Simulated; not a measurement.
# HfSnSe4: what a guessed cell relaxes into, part 2 of 3

Aim: relax a trial structure of HfSnSe4 and see where it ends.

DFT PBE, scalar-relativistic, plane waves, PAW. Earlier steps stand in the parts before.

### Step 3. Rough relaxation on the coarse mesh

File input.yaml:

```yaml
crystal:
  lattice:
    - [6.45362267, 0.0, 0.0]
    - [0.0, 3.79205645, 0.0]
    - [0.0, 0.0, 6.56803444]
  atoms:
    - { symbol: Hf, position: [0.0, 0.5, 0.5] }
    - { symbol: Sn, position: [0.0, 0.0, 0.0] }
    - { symbol: Se, position: [0.7584548, 0.0, 0.33333333] }
    - { symbol: Se, position: [0.7584548, 0.5, 0.83333333] }
    - { symbol: Se, position: [0.2415452, 0.5, 0.16666667] }
    - { symbol: Se, position: [0.2415452, 0.0, 0.66666667] }
basis:
  ecutwfc: 420
kpoints:
  mp_grid: { grid: [4, 4, 4] }
hamiltonian:
  xc: pbe
scf:
  occupations: { method: gaussian, width: 0.1 }
  lower_state_search: "off"
output:
  forces: true
  stress: true
  eigenvalues: true
relax:
  adjacent_minimum: "off"
  f_tol: 0.04
  max_steps: 70
  cell: { stress_tol: 0.4 }
```

The run is started by

```bash
dft run input.yaml --threads 1 --pin off --max-ram 2560MiB --backend cpu --events-out ev --progress --plain --runs-dir out
```

What it wrote:

```text
Warning: RAYON_NUM_THREADS=1 ignored (pool sized by the plan → 1); use --threads N
Engine: dft, x86_64-unknown-linux-gnu
Pseudopotentials: kind: paw
Pseudopotential: Hf, paw, valence charge 26, recommended cutoff 420 eV (normal), Hf.paw
Pseudopotential: Sn, paw, valence charge 14, recommended cutoff 420 eV (normal), Sn.paw
Pseudopotential: Se, paw, valence charge 16, recommended cutoff 420 eV (normal), Se.paw
Functional definition: PBE
  parameter kappa = 0.804
  parameter beta = 0.06672455060314922
  exchange = pbe_x(kappa = kappa, mu = beta*pi^2/3)
  correlation = pbe_c(beta = beta)
Crystal: 6 atoms, lattice volume = 160.736 Å³
Basis set: ecut = 420 eV, 3153 PW (Γ), exchange–correlation on 90×54×90 points (8 copies of the dense FFT grid, shifted against one another)
Bands: 63, of which v1, the nominal top of the filled ones, is band 52 counted from 1 (51 counted from 0)
Symmetry: 4 space group operations
Space group: P2/m (ITA 10), of the structure as read, at distance tolerance 5.4e-5 Å
k-points: 30 of 64
Non-local potential: Hf, projectors of the file, l = 0: 3, l = 1: 2, l = 2: 2, l = 3: 3
Non-local potential: Sn, projectors of the file, l = 0: 2, l = 1: 2, l = 2: 2, l = 3: 2
Non-local potential: Se, projectors of the file, l = 0: 2, l = 1: 2, l = 2: 3, l = 3: 1
PAW form: soft (Blöchl's): semilocal exchange-correlation on the pseudo side does not see the compensation charge
PAW one-centre angular grid: Hf, 590 points (default); XC on 64 Gauss nodes
PAW one-centre angular grid: Sn, 590 points (default); XC on 64 Gauss nodes
PAW one-centre angular grid: Se, 590 points (default); XC on 64 Gauss nodes
Initial density: superposition of atomic densities (neutral atoms: chi_scale 0, normalization atom), corrected by the library's trained network
Initial wavefunctions: pseudopotential atomic-orbital guess
Functional: x = pbe(κ = 0.804, μ = 0.2195149727645171), c = pbe(β = 0.06672455060314922)
SCF iter   1: F=—  HF=-43626.453546 eV  |F-HF|=—  |Δ(HF+E_count)|=         —  Δρ=2.79e-3  dr2=3.09e-2  ethr=1.77e-3  ⟨swp⟩=5.8  Hψ=6569  notcnv=0  defer=20
preconditioner: auto → LDOS  [metal: Δε(μ)=0.022 eV  Ē_g=14.100 eV  σ=0.100 eV  W_gap=0.12  n_scr=42 (ndim 8)  ℏωp=21.9 eV  f_vac=0.147  D(μ)=2.14/eV (n_scr^D=8)  β→1.0]
SCF iter   2: F=—  HF=-43626.463711 eV  |F-HF|=—  |Δ(HF+E_count)|=   1.02e-2  Δρ=3.38e-3  dr2=7.79e-2  ethr=2.97e-5  ⟨swp⟩=2.0  Hψ=3248  notcnv=0  defer=171
SCF iter   3: F=—  HF=-43626.448576 eV  |F-HF|=—  |Δ(HF+E_count)|=   1.51e-2  Δρ=5.55e-4  dr2=2.09e-3  ethr=2.97e-5  ⟨swp⟩=2.0  Hψ=2258  notcnv=0  defer=171
SCF iter   4: F=—  HF=-43626.448207 eV  |F-HF|=—  |Δ(HF+E_count)|=   3.69e-4  Δρ=1.81e-4  dr2=1.55e-4  ethr=2.01e-6  ⟨swp⟩=2.0  Hψ=2391  notcnv=0  defer=171
SCF iter   5: F=—  HF=-43626.448153 eV  |F-HF|=—  |Δ(HF+E_count)|=   5.37e-5  Δρ=4.42e-5  dr2=4.82e-6  ethr=1.49e-7  ⟨swp⟩=2.0  Hψ=3241  notcnv=0  defer=171
SCF iter   6: F=—  HF=-43626.448108 eV  |F-HF|=—  |Δ(HF+E_count)|=   4.55e-5  Δρ=1.26e-5  dr2=4.31e-7  ethr=4.63e-9  ⟨swp⟩=2.0  Hψ=2994  notcnv=0  defer=82
SCF iter   7: F=-43626.448108 eV  HF=-43626.448108 eV  |F-HF|=5.01e-8  |Δ(HF+E_count)|=   7.01e-8  Δρ=4.46e-6  dr2=5.82e-8  ethr=9.62e-11  ⟨swp⟩=10.0  Hψ=8775  notcnv=0
SCF 1 converged in 7 iterations: F = -43626.448108 eV  dr2 = 5.82e-8
relax step   1: F+E_penalty+E_count = -43626.44810780 eV  Δ(F+E_penalty+E_count) = +0.000e0 eV  max|allowed force component| = 4.387e-1 eV/Å  Δτ_max = 0.0000 Å  P = +3.163 GPa  Ω = 160.736 Å³  (7 SCF iters, dr2 threshold 1.00e-7 eV, accepted)
Crystal: 6 atoms, lattice volume = 174.325 Å³
Basis set: ecut = 420 eV, 3397 PW (Γ), exchange–correlation on 90×54×90 points (8 copies of the dense FFT grid, shifted against one another)
Initial density: handed on by an earlier stage of this run
Initial wavefunctions: those handed on with the density
iter 1 solved again at ethr=5.03e-4 eV; its pass at ethr=3.10e-3 eV (dr2=5.23e-1 eV) is discarded
SCF iter   1: F=—  HF=-43626.552410 eV  |F-HF|=—  |Δ(HF+E_count)|=         —  Δρ=1.13e-2  dr2=5.23e-1  ethr=5.03e-4  ⟨swp⟩=1.3  Hψ=8458  notcnv=0
preconditioner: auto → LDOS  [insulator: Δε(μ)=0.163 eV  Ē_g=13.699 eV  σ=0.100 eV  W_gap=0.52  n_scr=42 (ndim 8)  ℏωp=21.0 eV  f_vac=0.167  D(μ)=2.12/eV (n_scr^D=8)  ε∞_Penn≈3.4  β→1.0]
SCF iter   2: F=—  HF=-43626.861694 eV  |F-HF|=—  |Δ(HF+E_count)|=   3.09e-1  Δρ=1.67e-2  dr2=2.34e0  ethr=5.03e-4  ⟨swp⟩=4.1  Hψ=4599  notcnv=0  defer=4  recentre
SCF iter   3: F=—  HF=-43626.444414 eV  |F-HF|=—  |Δ(HF+E_count)|=   4.17e-1  Δρ=3.41e-3  dr2=4.92e-2  ethr=5.03e-4  ⟨swp⟩=4.0  Hψ=4336  notcnv=0  defer=96
SCF iter   4: F=—  HF=-43626.436785 eV  |F-HF|=—  |Δ(HF+E_count)|=   7.63e-3  Δρ=7.73e-4  dr2=2.16e-3  ethr=4.73e-5  ⟨swp⟩=2.1  Hψ=2927  notcnv=0  defer=100
SCF iter   5: F=—  HF=-43626.436366 eV  |F-HF|=—  |Δ(HF+E_count)|=   4.19e-4  Δρ=2.97e-4  dr2=2.39e-4  ethr=2.07e-6  ⟨swp⟩=2.0  Hψ=3353  notcnv=0  defer=100
SCF iter   6: F=—  HF=-43626.436333 eV  |F-HF|=—  |Δ(HF+E_count)|=   3.26e-5  Δρ=1.03e-4  dr2=3.07e-5  ethr=2.29e-7  ⟨swp⟩=2.0  Hψ=2550  notcnv=0  defer=100
SCF iter   7: F=—  HF=-43626.436329 eV  |F-HF|=—  |Δ(HF+E_count)|=   3.46e-6  Δρ=3.99e-5  dr2=5.40e-6  ethr=2.95e-8  ⟨swp⟩=2.0  Hψ=3245  notcnv=0  defer=100
SCF iter   8: F=—  HF=-43626.436328 eV  |F-HF|=—  |Δ(HF+E_count)|=   1.01e-6  Δρ=1.74e-5  dr2=1.08e-6  ethr=5.19e-9  ⟨swp⟩=2.0  Hψ=2934  notcnv=0  defer=100
SCF iter   9: F=-43626.436328 eV  HF=-43626.436328 eV  |F-HF|=4.64e-8  |Δ(HF+E_count)|=   1.32e-7  Δρ=5.16e-6  dr2=5.67e-8  ethr=5.77e-10  ⟨swp⟩=11.6  Hψ=9030  notcnv=0
SCF 2 converged in 9 iterations: F = -43626.436328 eV  dr2 = 5.67e-8
relax step   2: F+E_penalty+E_count = -43626.43632830 eV  Δ(F+E_penalty+E_count) = +1.178e-2 eV  max|allowed force component| = 5.646e-1 eV/Å  Δτ_max = 0.1337 Å  P = -2.250 GPa  Ω = 174.325 Å³  energy of the carried Pulay correction = -2.412e-3 eV  (9 SCF iters, dr2 threshold 6.00e-7 eV, rejected (line search))
Crystal: 6 atoms, lattice volume = 167.792 Å³
Basis set: ecut = 420 eV, 3273 PW (Γ), exchange–correlation on 90×54×90 points (8 copies of the dense FFT grid, shifted against one another)
iter 1 solved again at ethr=1.16e-4 eV; its pass at ethr=3.10e-3 eV (dr2=1.20e-1 eV) is discarded
SCF iter   1: F=—  HF=-43626.589509 eV  |F-HF|=—  |Δ(HF+E_count)|=         —  Δρ=6.35e-3  dr2=1.20e-1  ethr=1.16e-4  ⟨swp⟩=2.1  Hψ=8067  notcnv=0
preconditioner: auto → LDOS  [insulator: Δε(μ)=0.364 eV  Ē_g=13.932 eV  σ=0.100 eV  W_gap=0.59  n_scr=42 (ndim 8)  ℏωp=21.5 eV  f_vac=0.152  D(μ)=2.34/eV (n_scr^D=8)  ε∞_Penn≈3.4  β→1.0]
SCF iter   2: F=—  HF=-43626.635769 eV  |F-HF|=—  |Δ(HF+E_count)|=   4.63e-2  Δρ=6.99e-3  dr2=3.61e-1  ethr=1.16e-4  ⟨swp⟩=3.0  Hψ=4095  notcnv=0  defer=6  recentre
SCF iter   3: F=—  HF=-43626.563669 eV  |F-HF|=—  |Δ(HF+E_count)|=   7.21e-2  Δρ=1.76e-3  dr2=1.18e-2  ethr=1.16e-4  ⟨swp⟩=3.9  Hψ=4106  notcnv=0  defer=18
SCF iter   4: F=—  HF=-43626.561798 eV  |F-HF|=—  |Δ(HF+E_count)|=   1.87e-3  Δρ=3.03e-4  dr2=3.19e-4  ethr=1.13e-5  ⟨swp⟩=2.0  Hψ=2384  notcnv=0  defer=18
SCF iter   5: F=—  HF=-43626.561774 eV  |F-HF|=—  |Δ(HF+E_count)|=   2.37e-5  Δρ=1.27e-4  dr2=5.81e-5  ethr=3.06e-7  ⟨swp⟩=2.0  Hψ=3304  notcnv=0  defer=18
SCF iter   6: F=—  HF=-43626.561723 eV  |F-HF|=—  |Δ(HF+E_count)|=   5.12e-5  Δρ=4.15e-5  dr2=4.66e-6  ethr=5.59e-8  ⟨swp⟩=2.0  Hψ=2701  notcnv=0  defer=18
SCF iter   7: F=—  HF=-43626.561726 eV  |F-HF|=—  |Δ(HF+E_count)|=   2.70e-6  Δρ=1.25e-5  dr2=5.62e-7  ethr=4.48e-9  ⟨swp⟩=2.0  Hψ=2116  notcnv=0  defer=19
SCF iter   8: F=—  HF=-43626.561726 eV  |F-HF|=—  |Δ(HF+E_count)|=   6.67e-8  Δρ=3.38e-6  dr2=3.07e-8  ethr=5.41e-10  ⟨swp⟩=2.0  Hψ=2411  notcnv=0  defer=19
SCF iter   9: F=—  HF=-43626.561726 eV  |F-HF|=—  |Δ(HF+E_count)|=   1.01e-8  Δρ=1.23e-6  dr2=4.71e-9  ethr=3.69e-12  ⟨swp⟩=9.2  Hψ=9801  notcnv=0
SCF iter  10: F=-43626.561726 eV  HF=-43626.561726 eV  |F-HF|=1.46e-10  |Δ(HF+E_count)|=   1.06e-9  Δρ=3.34e-7  dr2=1.91e-10  ethr=3.69e-12  ⟨swp⟩=4.1  Hψ=6700  notcnv=0
SCF 3 converged in 10 iterations: F = -43626.561726 eV  dr2 = 1.91e-10
relax step   3: F+E_penalty+E_count = -43626.56172569 eV  Δ(F+E_penalty+E_count) = -1.136e-1 eV  max|allowed force component| = 7.876e-2 eV/Å  Δτ_max = 0.0500 Å  P = -0.057 GPa  Ω = 167.792 Å³  energy of the carried Pulay correction = -1.277e-3 eV  (10 SCF iters, accepted)
[... 12 lines left out ...]
relax step   4: F+E_penalty+E_count = -43626.56460293 eV  Δ(F+E_penalty+E_count) = -2.877e-3 eV  max|allowed force component| = 1.335e-1 eV/Å  Δτ_max = 0.0593 Å  P = +0.215 GPa  Ω = 172.345 Å³  energy of the carried Pulay correction = -2.073e-3 eV  (7 SCF iters, dr2 threshold 5.18e-7 eV, accepted)
[... 12 lines left out ...]
relax step   5: F+E_penalty+E_count = -43626.57788629 eV  Δ(F+E_penalty+E_count) = -1.328e-2 eV  max|allowed force component| = 3.025e-2 eV/Å  Δτ_max = 0.0309 Å  P = +0.118 GPa  Ω = 175.732 Å³  energy of the carried Pulay correction = -2.650e-3 eV  (7 SCF iters, dr2 threshold 6.00e-7 eV, accepted)
Basis set: ecut = 420 eV, 3437 PW (Γ), exchange–correlation on 96×54×96 points (8 copies of the dense FFT grid, shifted against one another)
Initial wavefunctions: pseudopotential atomic-orbital guess (no wavefunctions were taken with the density)
iter 1 solved again at ethr=6.27e-8 eV; its pass at ethr=3.10e-3 eV (dr2=6.52e-5 eV) is discarded
SCF iter   1: F=—  HF=-43626.545749 eV  |F-HF|=—  |Δ(HF+E_count)|=         —  Δρ=9.09e-4  dr2=4.62e-5  ethr=6.27e-8  ⟨swp⟩=3.7  Hψ=11770  notcnv=0
preconditioner: auto → LDOS  [metal: Δε(μ)=0.013 eV  Ē_g=13.914 eV  σ=0.100 eV  W_gap=0.07  n_scr=46 (ndim 8)  ℏωp=21.0 eV  f_vac=0.200  D(μ)=2.06/eV (n_scr^D=8)  β→1.0]
SCF iter   2: F=—  HF=-43626.580631 eV  |F-HF|=—  |Δ(HF+E_count)|=   3.49e-2  Δρ=8.34e-5  dr2=6.51e-5  ethr=4.44e-8  ⟨swp⟩=3.0  Hψ=3748  notcnv=0
SCF iter   3: F=—  HF=-43626.580625 eV  |F-HF|=—  |Δ(HF+E_count)|=   5.76e-6  Δρ=5.89e-5  dr2=2.08e-5  ethr=4.44e-8  ⟨swp⟩=2.0  Hψ=3453  notcnv=0
SCF iter   4: F=—  HF=-43626.580623 eV  |F-HF|=—  |Δ(HF+E_count)|=   2.32e-6  Δρ=1.28e-5  dr2=5.14e-7  ethr=2.00e-8  ⟨swp⟩=2.0  Hψ=2227  notcnv=0
SCF iter   5: F=—  HF=-43626.580620 eV  |F-HF|=—  |Δ(HF+E_count)|=   2.61e-6  Δρ=9.27e-6  dr2=5.11e-7  ethr=4.94e-10  ⟨swp⟩=2.0  Hψ=3456  notcnv=0
SCF iter   6: F=—  HF=-43626.580620 eV  |F-HF|=—  |Δ(HF+E_count)|=   4.22e-8  Δρ=2.73e-6  dr2=2.54e-8  ethr=4.91e-10  ⟨swp⟩=2.0  Hψ=2543  notcnv=0
SCF iter   7: F=-43626.580620 eV  HF=-43626.580620 eV  |F-HF|=1.19e-9  |Δ(HF+E_count)|=   1.39e-8  Δρ=9.33e-7  dr2=2.80e-9  ethr=3.69e-12  ⟨swp⟩=3.4  Hψ=7682  notcnv=0
SCF 6 converged in 7 iterations: F = -43626.580620 eV  dr2 = 2.80e-9
relax step   6: F+E_penalty+E_count = -43626.58062019 eV  Δ(F+E_penalty+E_count) = -2.734e-3 eV  max|allowed force component| = 3.027e-2 eV/Å  Δτ_max = 0.0000 Å  P = +0.115 GPa  Ω = 175.732 Å³  stress off target by 2.16e-1 GPa  SCF on the basis re-selected at this cell (its energy is not comparable with the rows above)  (7 SCF iters)
basis re-selected at this cell: Δ(F+E_penalty+E_count) = -2.734e-3 eV, ΔP = -0.002 GPa vs the last step (what re-selecting the basis moved, of the pressure what is left beyond the Pulay correction that the steps carried, after the strain that the cell walked since its last selection, with what the two solves' SCF thresholds leave and, on support functions, any second-order correction that the steps lacked; it is no measure of the basis error at this ecutwfc). The dense FFT grid was sized anew with the basis: this SCF ran on 48×27×48 points, the steps before it on 45×27×45, so part of this shift can come from that change (see relax.cell in the input reference). This SCF's stress stands 2.16e-1 GPa from its target on what of the cell is left free (relax.cell.stress_tol is 4.00e-1 GPa) and its largest allowed force component is 3.03e-2 eV/Å (relax.f_tol is 4.00e-2 eV/Å): within both
SCF converged after 7 iterations
Free energy (F): -43626.580620 eV
Harris-Foulkes:  -43626.580620 eV  (|F-HF|=1.19e-9)
Internal energy: -43626.570338 eV  (E = F + TS)
E sigma→0 (E₀):  -43626.575479 eV
Entropy (-TS):   -0.010282 eV (-1.714 meV/atom)
Fermi energy:    7.308883 eV
--- Per-component energies (eV) ---
  E_band       = -1963.441580
  E_kinetic    = 1078.998247
  E_local      = -20841.014312  (includes V_loc(G=0)·N_el)
  E_nonlocal   = -3659.096550
  E_hartree    = 10133.916915
  E_xc         = -1096.710528
  E_vxc        = -751.520742  (∫ρ·V_xc dr)
  E_paw        = -18711.192484  (= ΣΔE_a)
  E_vpaw       = 1941.360748  (= ΣTr[D̂ρ^β])
  E_aug_tail   = -0.002373  (compensation charges beyond the density's cutoff)
  E_ewald      = -10531.469253
  E_smearing   = -0.010282  (= −TS)
  E_closure    = -0.000000  (closes the sum)
  Σ components = -43626.580620   (vs F -43626.580620, Δ=0.00e0)
--- Forces (eV/Å), atoms counted from 1 ---
  atom   1  Hf     0.00000000     0.00000000     0.00000000
  atom   2  Sn     0.00000000     0.00000000    -0.00000000
  atom   3  Se    -0.00845268     0.00000000    -0.01860631
  atom   4  Se    -0.02232541    -0.00000000     0.03027286
  atom   5  Se     0.02232541     0.00000000    -0.03027286
  atom   6  Se     0.00845268    -0.00000000     0.01860631
  max |Σ_I F_I| component: 3.47e-18 eV/Å
--- Stress (GPa, compression-positive) ---
        0.198984       0.000000      -0.047768
        0.000000       0.216385       0.000000
       -0.047768       0.000000      -0.069612
  P = ⅓ Tr σ = 0.1153 GPa (1.153 kbar)
--- Band table (eV; the first three rows and the last of 30) ---
  k-point 0: bands = ["-55.0834", "-39.6007", "-39.6007", "-39.5991", "-39.5989", "-39.5167", "-39.5167", "-39.5146", "-39.5146", "-39.4922", "-39.4920", "-39.3129", "-39.3128", "-39.2979", "-39.2979", "-39.2847", "-39.2847", "-39.2447", "-39.2444", "-39.2377", "-39.2374", "-23.7329", "-23.7000", "-23.6492", "-14.1463", "-14.1008", "-14.0870", "-14.0755", "-14.0732", "-6.0158", "-5.1158", "-5.0985", "-5.0514", "-5.0342", "-5.0341", "-5.0241", "-5.0127", "-4.7909", "-4.5595", "-4.4294", "0.5648", "3.2303", "3.5288", "4.9310", "5.0764", "5.3159", "5.5199", "6.3216", "6.6088", "6.9692", "7.1392", "7.3107", "7.6700", "8.6973", "10.1074", "10.3733", "10.6373", "11.8020", "11.8219", "12.2426", "12.4968", "12.8574", "13.8196"]
  k-point 1: bands = ["-55.0834", "-39.6007", "-39.6007", "-39.5991", "-39.5989", "-39.5167", "-39.5167", "-39.5146", "-39.5146", "-39.4922", "-39.4920", "-39.3129", "-39.3128", "-39.2979", "-39.2979", "-39.2847", "-39.2847", "-39.2447", "-39.2444", "-39.2377", "-39.2374", "-23.7330", "-23.7000", "-23.6492", "-14.1462", "-14.1008", "-14.0870", "-14.0755", "-14.0731", "-5.8894", "-5.1441", "-5.0964", "-5.0518", "-5.0342", "-5.0341", "-5.0241", "-5.0127", "-4.9035", "-4.7210", "-4.3269", "0.7908", "3.3503", "3.5984", "4.4992", "5.1762", "5.2264", "5.6762", "6.0872", "6.4438", "6.6274", "7.0317", "7.2795", "8.3217", "8.7399", "10.0503", "10.3139", "11.1018", "11.5317", "12.2807", "12.5699", "12.6072", "12.7417", "13.5692"]
  k-point 2: bands = ["-55.0834", "-39.6007", "-39.6007", "-39.5991", "-39.5989", "-39.5167", "-39.5167", "-39.5146", "-39.5146", "-39.4922", "-39.4919", "-39.3129", "-39.3127", "-39.2979", "-39.2979", "-39.2847", "-39.2847", "-39.2447", "-39.2444", "-39.2377", "-39.2374", "-23.7330", "-23.7000", "-23.6492", "-14.1461", "-14.1008", "-14.0870", "-14.0755", "-14.0730", "-5.6577", "-5.3498", "-5.0828", "-5.0519", "-5.0341", "-5.0340", "-5.0241", "-5.0127", "-5.0025", "-4.7661", "-4.2909", "1.0428", "3.3243", "3.7820", "4.4533", "5.0214", "5.0932", "5.6689", "5.7837", "6.1553", "6.6260", "7.0871", "7.2636", "8.6446", "9.1709", "9.9886", "10.2117", "10.7884", "11.9315", "12.3263", "12.5944", "12.7275", "13.4191", "13.5197"]
  k-point 29: bands = ["-55.0818", "-39.6009", "-39.6008", "-39.5986", "-39.5984", "-39.5168", "-39.5168", "-39.5146", "-39.5146", "-39.4920", "-39.4918", "-39.3127", "-39.3126", "-39.2980", "-39.2980", "-39.2847", "-39.2847", "-39.2448", "-39.2443", "-39.2373", "-39.2370", "-23.7297", "-23.7232", "-23.6879", "-14.1455", "-14.1166", "-14.0918", "-14.0769", "-14.0492", "-5.0867", "-5.0843", "-5.0505", "-5.0394", "-5.0358", "-5.0258", "-5.0072", "-4.6767", "-4.6050", "-4.4833", "-4.3257", "0.0251", "3.0603", "3.0818", "3.3111", "5.1135", "5.1607", "5.3747", "5.6053", "5.9926", "6.0244", "6.2348", "6.2574", "7.0179", "9.2010", "9.8230", "10.7955", "11.2828", "11.3844", "12.2514", "12.3710", "12.8965", "13.2620", "14.1729"]
--- Relaxed structure (5 steps of the walk, 4 accepted, 1 SCFs on fresh bases) ---
  F+E_penalty+E_count = -43626.58062019 eV   max|allowed force component| = 3.027e-2 eV/Å   (the final SCF, on the basis selected at the relaxed cell)
  cell:  # Å, volume = 175.7321 Å³
    - [6.8576767790091235, 0.0, -0.05733490177013211]
    - [0.0, 3.7922097321420196, 0.0]
    - [-0.058351352208858634, 0.0, 6.757919617200312]
  atoms:
    - { symbol: Hf, position: [8.673617379884035e-19, 0.5, 0.5] }
    - { symbol: Sn, position: [4.4799734058432e-20, 0.0, 1.320580374405594e-19] }
    - { symbol: Se, position: [0.7682719177545727, 0.0, 0.33866344128273107] }
    - { symbol: Se, position: [0.7695573631573357, 0.5, 0.8224300930521088] }
    - { symbol: Se, position: [0.23044263684266425, 0.5, 0.1775699069478912] }
    - { symbol: Se, position: [0.23172808224542732, 0.0, 0.6613365587172687] }
```

It took 51 s on 1 thread of AMD EPYC 9R45 (Zen 5), shared host; peak memory 0.65 GiB.

Relaxation path:

| step | energy from step 1 (eV/cell) | largest force component (eV/Å) | pressure (GPa) | volume (Å³) |
| --- | --- | --- | --- | --- |
| 1 | 0.0000 | 0.4387 | 3.16 | 160.74 |
| 2 | 0.0118 | 0.5646 | -2.25 | 174.32 |
| 3 | -0.1136 | 0.0788 | -0.06 | 167.79 |
| 4 | -0.1165 | 0.1335 | 0.22 | 172.35 |
| 5 | -0.1298 | 0.0302 | 0.12 | 175.73 |
| 6 | -0.1325 | 0.0303 | 0.12 | 175.73 |

Step 1 is the start. Step 6 repeats the geometry before it on a plane-wave basis chosen anew for that cell, so its energy need not be comparable with the rows above. Step 2 was tried and not accepted.

|  | before | after | change |
| --- | --- | --- | --- |
| a (Å) | 6.454 | 6.858 | +6.3 % |
| b (Å) | 3.792 | 3.792 | 0.0 % |
| c (Å) | 6.568 | 6.758 | +2.9 % |
| β (°) | 90.00 | 90.97 | +1.1 % |
| volume (Å³/atom) | 26.79 | 29.29 | +9.3 % |
| shortest distance (Å) | 2.688 | 2.693 | +0.2 % |
| space group (0.01 Å) | P2/m | P2/m | same |

The end holds layers, chains or molecules that no bond joins, and this functional has no dispersion term, so the space between them comes out too large.

The run keeps the 4 symmetry operations of the start, so it could not have lowered the symmetry.

(Part 2 of 3 ends here.)
